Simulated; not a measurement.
# K: relaxation and properties

The task, for K: relax cell and atoms, see whether it has a gap, which orbitals make up the states near it and how charge is shared and measure the bulk modulus from energies at several volumes.

This is K in the fcc structure; at room conditions it is bcc.

Method: DFT r2SCAN, scalar-relativistic, plane waves, PAW.

## 1. The system as given

Symmetry: Fm-3m, No. 225, cubic system. The conventional cell has a = 6.784 Å, b = 6.784 Å, c = 6.784 Å, α = 90.00°, β = 90.00°, γ = 90.00°.

As a file:

```
CELL_PARAMETERS angstrom
0.00000 3.39187 3.39187
3.39187 0.00000 3.39187
3.39187 3.39187 0.00000
ATOMIC_POSITIONS crystal
K 0.00000 0.00000 0.00000
```

The structure comes from the Materials Project (structure only).

## 2. Probe: one point at the start

Contents of input.yaml:

```yaml
crystal:
  lattice:
    - [0.0, 3.391872818, 3.391872818]
    - [3.391872818, 0.0, 3.391872818]
    - [3.391872818, 3.391872818, 0.0]
  atoms:
    - { symbol: K, position: [0.0, 0.0, 0.0] }
basis:
  ecutwfc: 500
kpoints:
  mp_grid: { grid: [6, 6, 6] }
hamiltonian:
  xc: r2scan
scf:
  occupations: { method: gaussian, width: 0.1 }
output:
  forces: true
  stress: true
  eigenvalues: true
```

On the command line:

```bash
dft run input.yaml --threads 1 --pin off --max-ram 2560MiB --backend cpu --events-out ev --progress --plain --runs-dir out
```

Log (excerpt; [...] marks lines left out):

```text
[...]
SCF converged after 6 iterations
Free energy (F): -1542.472940 eV
[...]
E sigma→0 (E₀):  -1542.470492 eV
Entropy (-TS):   -0.004897 eV (-4.897 meV/atom)
Fermi energy:    1.463087 eV
[...]
--- Forces (eV/Å), atoms counted from 1 ---
  atom   1  K     -0.00000000     0.00000000     0.00000000
[...]
--- Stress (GPa, compression-positive) ---
       -0.044613       0.000000      -0.000000
        0.000000      -0.044613      -0.000000
       -0.000000      -0.000000      -0.044613
  P = ⅓ Tr σ = -0.0446 GPa (-0.446 kbar)
--- Band table (eV; the first three rows and the last of 16) ---
  k-point 0: bands = ["-32.0391", "-14.7150", "-14.7150", "-14.7150", "-0.6471", "6.1755", "6.1755", "6.1755", "7.4633"]
[...]
```

It took 4.7 s on 1 thread of Arm Neoverse N1, shared host; peak memory 0.53 GiB.

The probe gives pressure 0.0 GPa, largest force 0.00 eV/Å, gap on this mesh none (metal). The gap decides the next run's mesh: 12×12×12 points.

## 3. Relaxing cell and atoms

Changes to input.yaml since step 2:

```diff
@@ -10,3 +10,3 @@
 kpoints:
-  mp_grid: { grid: [6, 6, 6] }
+  mp_grid: { grid: [12, 12, 12] }
 hamiltonian:
@@ -19 +19,6 @@
   eigenvalues: true
+relax:
+  adjacent_minimum: "off"
+  f_tol: 0.005
+  max_steps: 80
+  cell: { stress_tol: 0.05 }
```

On the command line:

```bash
dft run input.yaml --threads 1 --pin off --max-ram 2560MiB --backend cpu --events-out ev --progress --plain --runs-dir out
```

Log:

```text
Warning: RAYON_NUM_THREADS=1 ignored (pool sized by the plan → 1); use --threads N
Engine: dft, aarch64-unknown-linux-gnu
Pseudopotentials: kind: paw
Pseudopotential: K, paw, valence charge 9, recommended cutoff 500 eV (meta_gga), K.paw
Functional definition: r2SCAN
  parameter k0 = 0.174
  parameter k1 = 0.065
  parameter a1 = 4.9479
  exchange = r2scan_x(k0 = k0, k1 = k1, a1 = a1)
  correlation = r2scan_c
Crystal: 1 atoms, lattice volume = 78.046 Å³
Basis set: ecut = 500 eV, 1989 PW (Γ), exchange–correlation on 144×144×144 points (64 copies of the dense FFT grid, shifted against one another)
Bands: 9, of which v1, the nominal top of the filled ones, is band 5 counted from 1 (4 counted from 0)
Symmetry: 48 space group operations
Space group: Fm-3m (ITA 225), of the structure as read, at distance tolerance 4.3e-5 Å
k-points: 72 of 1728
Non-local potential: K, projectors of the file, l = 0: 3, l = 1: 2, l = 2: 2
PAW form: soft (Blöchl's): semilocal exchange-correlation on the pseudo side does not see the compensation charge
PAW frozen core: K, regenerated for the run's functional (the file was generated under x = pbe(κ = 0.804, μ = 0.2195149727645171), c = pbe(β = 0.06672455060314922))
PAW one-centre angular grid: K, 302 points (default); XC on 160 Gauss nodes
Initial density: superposition of atomic densities (neutral atoms: chi_scale 0, normalization atom), corrected by the library's trained network
Initial wavefunctions: pseudopotential atomic-orbital guess
Functional: x = r2scan, c = r2scan; τ floored in thin density (d = 2e-4 eV/Å³)
SCF iter   1: F=—  HF=-1542.480656 eV  |F-HF|=—  |Δ(HF+E_count)|=         —  Δρ=2.18e-3  dr2=1.43e-3  dr2_τ=1.30e-4  ethr=1.77e-3  ⟨swp⟩=5.0  Hψ=4781  notcnv=0
preconditioner: auto → Kerker (q_TF=auto, 1.903 Å⁻¹)  [metal: Δε(μ)=0.094 eV  Ē_g=4.348 eV  σ=0.100 eV  W_gap=0.48  n_scr=14 (ndim 8)  ℏωp=4.2 eV  f_vac=0.000  D(μ)=0.71/eV (n_scr^D=0)]
SCF iter   2: F=—  HF=-1542.480129 eV  |F-HF|=—  |Δ(HF+E_count)|=   5.27e-4  Δρ=1.10e-3  dr2=3.75e-4  dr2_τ=1.73e-5  ethr=1.58e-5  ⟨swp⟩=2.3  Hψ=1763  notcnv=0  defer=19
SCF iter   3: F=—  HF=-1542.480613 eV  |F-HF|=—  |Δ(HF+E_count)|=   4.83e-4  Δρ=1.88e-4  dr2=5.16e-5  dr2_τ=3.24e-6  ethr=4.17e-6  ⟨swp⟩=2.5  Hψ=908  notcnv=0  defer=19
SCF iter   4: F=—  HF=-1542.480643 eV  |F-HF|=—  |Δ(HF+E_count)|=   3.08e-5  Δρ=6.92e-5  dr2=9.13e-6  dr2_τ=6.48e-8  ethr=5.74e-7  ⟨swp⟩=1.6  Hψ=673  notcnv=0  defer=19
SCF iter   5: F=—  HF=-1542.480646 eV  |F-HF|=—  |Δ(HF+E_count)|=   2.20e-6  Δρ=1.51e-5  dr2=3.99e-7  dr2_τ=8.97e-9  ethr=1.01e-7  ⟨swp⟩=2.6  Hψ=886  notcnv=0  defer=19
SCF iter   6: F=-1542.480645 eV  HF=-1542.480646 eV  |F-HF|=2.57e-8  |Δ(HF+E_count)|=   1.56e-7  Δρ=3.35e-6  dr2=1.55e-8  dr2_τ=2.59e-10  ethr=1.11e-9  ⟨swp⟩=6.8  Hψ=4059  notcnv=0
SCF 1 converged in 6 iterations: F = -1542.480645 eV  dr2 = 1.55e-8
relax step   1: F+E_penalty+E_count = -1542.48064550 eV  Δ(F+E_penalty+E_count) = +0.000e0 eV  max|allowed force component| = 0.000e0 eV/Å  Δτ_max = 0.0000 Å  P = -0.055 GPa  Ω = 78.046 Å³  (6 SCF iters, dr2 threshold 1.00e-7 eV, accepted)
Crystal: 1 atoms, lattice volume = 77.911 Å³
Initial density: handed on by an earlier stage of this run
Initial wavefunctions: those handed on with the density
iter 1 solved again at ethr=9.58e-9 eV; its pass at ethr=3.10e-3 eV (dr2=8.62e-7 eV) is discarded
SCF iter   1: F=—  HF=-1542.480651 eV  |F-HF|=—  |Δ(HF+E_count)|=         —  Δρ=1.82e-5  dr2=3.25e-7  dr2_τ=1.35e-5  ethr=9.58e-9  ⟨swp⟩=2.0  Hψ=5286  notcnv=0
preconditioner: auto → Kerker (q_TF=auto, 1.904 Å⁻¹)  [metal: Δε(μ)=0.092 eV  Ē_g=4.315 eV  σ=0.100 eV  W_gap=0.48  n_scr=14 (ndim 8)  ℏωp=4.2 eV  f_vac=0.000  D(μ)=0.72/eV (n_scr^D=0)]
SCF iter   2: F=—  HF=-1542.480692 eV  |F-HF|=—  |Δ(HF+E_count)|=   4.09e-5  Δρ=4.99e-6  dr2=1.55e-8  dr2_τ=1.76e-8  ethr=3.61e-9  ⟨swp⟩=2.3  Hψ=1003  notcnv=0
SCF iter   3: F=—  HF=-1542.480692 eV  |F-HF|=—  |Δ(HF+E_count)|=   7.68e-8  Δρ=3.33e-6  dr2=7.97e-9  dr2_τ=6.59e-10  ethr=8.46e-11  ⟨swp⟩=5.3  Hψ=3592  notcnv=0
SCF iter   4: F=-1542.480692 eV  HF=-1542.480692 eV  |F-HF|=4.06e-10  |Δ(HF+E_count)|=   5.99e-9  Δρ=7.84e-7  dr2=8.24e-10  dr2_τ=3.29e-11  ethr=8.46e-11  ⟨swp⟩=4.0  Hψ=2093  notcnv=0
SCF 2 converged in 4 iterations: F = -1542.480692 eV  dr2 = 8.24e-10
relax step   2: F+E_penalty+E_count = -1542.48069220 eV  Δ(F+E_penalty+E_count) = -4.670e-5 eV  max|allowed force component| = 0.000e0 eV/Å  Δτ_max = 0.0000 Å  P = -0.050 GPa  Ω = 77.911 Å³  energy of the carried Pulay correction = +2.773e-6 eV  (4 SCF iters, dr2 threshold 7.61e-9 eV, accepted)
Crystal: 1 atoms, lattice volume = 76.755 Å³
Basis set: ecut = 500 eV, 1917 PW (Γ), exchange–correlation on 144×144×144 points (64 copies of the dense FFT grid, shifted against one another)
iter 1 solved again at ethr=7.32e-7 eV; its pass at ethr=3.10e-3 eV (dr2=6.59e-5 eV) is discarded
SCF iter   1: F=—  HF=-1542.478076 eV  |F-HF|=—  |Δ(HF+E_count)|=         —  Δρ=1.43e-4  dr2=2.32e-5  dr2_τ=1.02e-3  ethr=7.32e-7  ⟨swp⟩=2.0  Hψ=5449  notcnv=0
preconditioner: auto → Kerker (q_TF=auto, 1.909 Å⁻¹)  [metal: Δε(μ)=0.093 eV  Ē_g=4.343 eV  σ=0.100 eV  W_gap=0.48  n_scr=14 (ndim 8)  ℏωp=4.2 eV  f_vac=0.000  D(μ)=0.72/eV (n_scr^D=0)]
SCF iter   2: F=—  HF=-1542.480889 eV  |F-HF|=—  |Δ(HF+E_count)|=   2.81e-3  Δρ=3.94e-5  dr2=1.09e-6  dr2_τ=1.02e-6  ethr=2.58e-7  ⟨swp⟩=2.3  Hψ=1320  notcnv=0
SCF iter   3: F=—  HF=-1542.480894 eV  |F-HF|=—  |Δ(HF+E_count)|=   4.47e-6  Δρ=2.66e-5  dr2=5.32e-7  dr2_τ=4.17e-8  ethr=1.21e-8  ⟨swp⟩=2.0  Hψ=978  notcnv=0
SCF iter   4: F=—  HF=-1542.480894 eV  |F-HF|=—  |Δ(HF+E_count)|=   3.53e-7  Δρ=7.45e-6  dr2=7.17e-8  dr2_τ=3.13e-9  ethr=5.92e-9  ⟨swp⟩=2.0  Hψ=909  notcnv=0
SCF iter   5: F=—  HF=-1542.480894 eV  |F-HF|=—  |Δ(HF+E_count)|=   5.40e-8  Δρ=6.14e-6  dr2=2.40e-8  dr2_τ=3.69e-9  ethr=7.96e-10  ⟨swp⟩=2.0  Hψ=907  notcnv=0
SCF iter   6: F=—  HF=-1542.480894 eV  |F-HF|=—  |Δ(HF+E_count)|=   4.96e-8  Δρ=2.86e-6  dr2=6.84e-9  dr2_τ=7.22e-10  ethr=2.67e-10  ⟨swp⟩=2.4  Hψ=920  notcnv=0
SCF iter   7: F=—  HF=-1542.480894 eV  |F-HF|=—  |Δ(HF+E_count)|=   5.64e-9  Δρ=8.98e-7  dr2=7.78e-10  dr2_τ=7.40e-11  ethr=7.60e-11  ⟨swp⟩=2.6  Hψ=978  notcnv=0
SCF iter   8: F=—  HF=-1542.480894 eV  |F-HF|=—  |Δ(HF+E_count)|=  3.09e-10  Δρ=6.29e-7  dr2=4.09e-10  dr2_τ=3.27e-11  ethr=8.65e-12  ⟨swp⟩=1.5  Hψ=691  notcnv=0
SCF iter   9: F=—  HF=-1542.480894 eV  |F-HF|=—  |Δ(HF+E_count)|=  3.13e-10  Δρ=1.37e-7  dr2=1.90e-11  dr2_τ=1.72e-12  ethr=4.54e-12  ⟨swp⟩=2.2  Hψ=924  notcnv=0
SCF iter  10: F=-1542.480894 eV  HF=-1542.480894 eV  |F-HF|=4.55e-13  |Δ(HF+E_count)|=  1.18e-11  Δρ=1.31e-8  dr2=2.87e-13  dr2_τ=6.03e-15  ethr=1.00e-12  ⟨swp⟩=5.0  Hψ=2138  notcnv=0
SCF 3 converged in 10 iterations: F = -1542.480894 eV  dr2 = 2.87e-13
relax step   3: F+E_penalty+E_count = -1542.48089421 eV  Δ(F+E_penalty+E_count) = -2.020e-4 eV  max|allowed force component| = 0.000e0 eV/Å  Δτ_max = 0.0000 Å  P = +0.001 GPa  Ω = 76.755 Å³  energy of the carried Pulay correction = +2.682e-5 eV  (10 SCF iters, accepted)
Initial wavefunctions: pseudopotential atomic-orbital guess (no wavefunctions were taken with the density)
iter 1 solved again at ethr=6.63e-8 eV; its pass at ethr=3.10e-3 eV (dr2=5.97e-6 eV) is discarded
SCF iter   1: F=—  HF=-1542.480869 eV  |F-HF|=—  |Δ(HF+E_count)|=         —  Δρ=1.08e-5  dr2=8.11e-9  dr2_τ=3.99e-8  ethr=6.63e-8  ⟨swp⟩=3.2  Hψ=6905  notcnv=0
preconditioner: auto → Kerker (q_TF=auto, 1.909 Å⁻¹)  [metal: Δε(μ)=0.093 eV  Ē_g=4.340 eV  σ=0.100 eV  W_gap=0.48  n_scr=14 (ndim 8)  ℏωp=4.2 eV  f_vac=0.000  D(μ)=0.72/eV (n_scr^D=0)]
SCF iter   2: F=—  HF=-1542.480869 eV  |F-HF|=—  |Δ(HF+E_count)|=   5.42e-9  Δρ=5.74e-6  dr2=2.26e-9  dr2_τ=2.31e-9  ethr=9.01e-11  ⟨swp⟩=2.4  Hψ=973  notcnv=0
SCF iter   3: F=-1542.480869 eV  HF=-1542.480869 eV  |F-HF|=3.41e-12  |Δ(HF+E_count)|=   5.39e-9  Δρ=6.94e-8  dr2=4.05e-12  dr2_τ=1.26e-12  ethr=1.00e-12  ⟨swp⟩=4.7  Hψ=3297  notcnv=0
SCF 4 converged in 3 iterations: F = -1542.480869 eV  dr2 = 4.05e-12
relax step   4: F+E_penalty+E_count = -1542.48086874 eV  Δ(F+E_penalty+E_count) = +2.547e-5 eV  max|allowed force component| = 0.000e0 eV/Å  Δτ_max = 0.0000 Å  P = +0.001 GPa  Ω = 76.755 Å³  stress off target by 5.69e-4 GPa  SCF on the basis re-selected at this cell (its energy is not comparable with the rows above)  (3 SCF iters)
basis re-selected at this cell: Δ(F+E_penalty+E_count) = +2.547e-5 eV, ΔP = -0.000 GPa vs the last step (what re-selecting the basis moved, of the pressure what is left beyond the Pulay correction that the steps carried, after the strain that the cell walked since its last selection, with what the two solves' SCF thresholds leave and, on support functions, any second-order correction that the steps lacked; it is no measure of the basis error at this ecutwfc). This SCF's stress stands 5.69e-4 GPa from its target on what of the cell is left free (relax.cell.stress_tol is 5.00e-2 GPa) and its largest allowed force component is 0.00e0 eV/Å (relax.f_tol is 5.00e-3 eV/Å): within both
SCF converged after 3 iterations
Free energy (F): -1542.480869 eV
Harris-Foulkes:  -1542.480869 eV  (|F-HF|=3.41e-12)
Internal energy: -1542.477291 eV  (E = F + TS)
E sigma→0 (E₀):  -1542.479080 eV
Entropy (-TS):   -0.003578 eV (-3.578 meV/atom)
Fermi energy:    1.621652 eV
--- Per-component energies (eV) ---
  E_band       = -151.110749
  E_kinetic    = 252.152333
  E_local      = -763.448577  (includes V_loc(G=0)·N_el)
  E_nonlocal   = 12.761086
  E_hartree    = 272.702115
  E_xc         = -132.206310
  E_vxc        = -183.998569  (∫ρ·V_xc dr)
  E_paw        = -787.893254  (= ΣΔE_a)
  E_vpaw       = -25.167056  (= ΣTr[D̂ρ^β])
  E_aug_tail   = -0.000002  (compensation charges beyond the density's cutoff)
  E_vtau       = 11.185751  (kinetic-family band-sum trace: ∫τ·v_τ [+ j·A + Jᵃ·Aᵃ] dr)
  E_ewald      = -396.348497
  E_core_change = -0.196185  (= ΣΔE_core)
  E_smearing   = -0.003578  (= −TS)
  E_closure    = -0.000000  (closes the sum)
  Σ components = -1542.480869   (vs F -1542.480869, Δ=0.00e0)
--- Forces (eV/Å), atoms counted from 1 ---
  atom   1  K     -0.00000000     0.00000000     0.00000000
  max |Σ_I F_I| component: 3.62e-31 eV/Å
--- Stress (GPa, compression-positive) ---
        0.000569       0.000000       0.000000
        0.000000       0.000569       0.000000
        0.000000       0.000000       0.000569
  P = ⅓ Tr σ = 0.0006 GPa (0.006 kbar)
--- Band table (eV; the first three rows and the last of 72) ---
  k-point 0: bands = ["-31.9627", "-14.6378", "-14.6378", "-14.6378", "-0.6061", "6.2567", "6.2567", "6.2567", "7.5556"]
  k-point 1: bands = ["-31.9625", "-14.6419", "-14.6383", "-14.6383", "-0.5217", "5.9915", "6.2882", "6.2882", "7.4746"]
  k-point 2: bands = ["-31.9619", "-14.6530", "-14.6398", "-14.6398", "-0.2718", "5.3735", "6.3402", "6.3402", "7.3499"]
  k-point 71: bands = ["-31.9584", "-14.6771", "-14.6771", "-14.6602", "3.1427", "3.4492", "3.4492", "5.0155", "8.0558"]
--- Relaxed structure (3 steps of the walk, 3 accepted, 1 SCFs on fresh bases) ---
  F+E_penalty+E_count = -1542.48086874 eV   max|allowed force component| = 0.000e0 eV/Å   (the final SCF, on the basis selected at the relaxed cell)
  cell:  # Å, volume = 76.7552 Å³
    - [-7.5873274177335885e-34, 3.3730741396986237, 3.3730741396986237]
    - [3.3730741396986237, -9.582683067334303e-34, 3.3730741396986237]
    - [3.3730741396986237, 3.3730741396986237, -2.5845080409042667e-34]
  atoms:
    - { symbol: K, position: [0.0, 0.0, 0.0] }
```

It took 57 s on 1 thread of Arm Neoverse N1, shared host; peak memory 0.63 GiB.

Relaxation path:

```
step  energy from step 1 (eV/cell)  largest force component (eV/Å)  pressure (GPa)  volume (Å³)
   1                        0.0000                          0.0000           -0.06        78.05
   2                        0.0000                          0.0000           -0.05        77.91
   3                       -0.0002                          0.0000            0.00        76.76
   4                       -0.0002                          0.0000            0.00        76.76
```

Step 1 is the start. Step 4 repeats the geometry before it on a plane-wave basis chosen anew for that cell, so its energy need not be comparable with the rows above.

Lengths and angles in the start's conventional setting:

|  | before | after | change |
| --- | --- | --- | --- |
| a (Å) | 6.784 | 6.746 | -0.6 % |
| b (Å) | 6.784 | 6.746 | -0.6 % |
| c (Å) | 6.784 | 6.746 | -0.6 % |
| volume (Å³/atom) | 78.05 | 76.76 | -1.7 % |
| shortest distance (Å) | 4.797 | 4.770 | -0.6 % |
| space group (0.01 Å) | Fm-3m | Fm-3m | same |

Forces and stress were held to the start's 48 operations: a distortion of lower symmetry was not tested.

(Continued in part 2 of 2.)
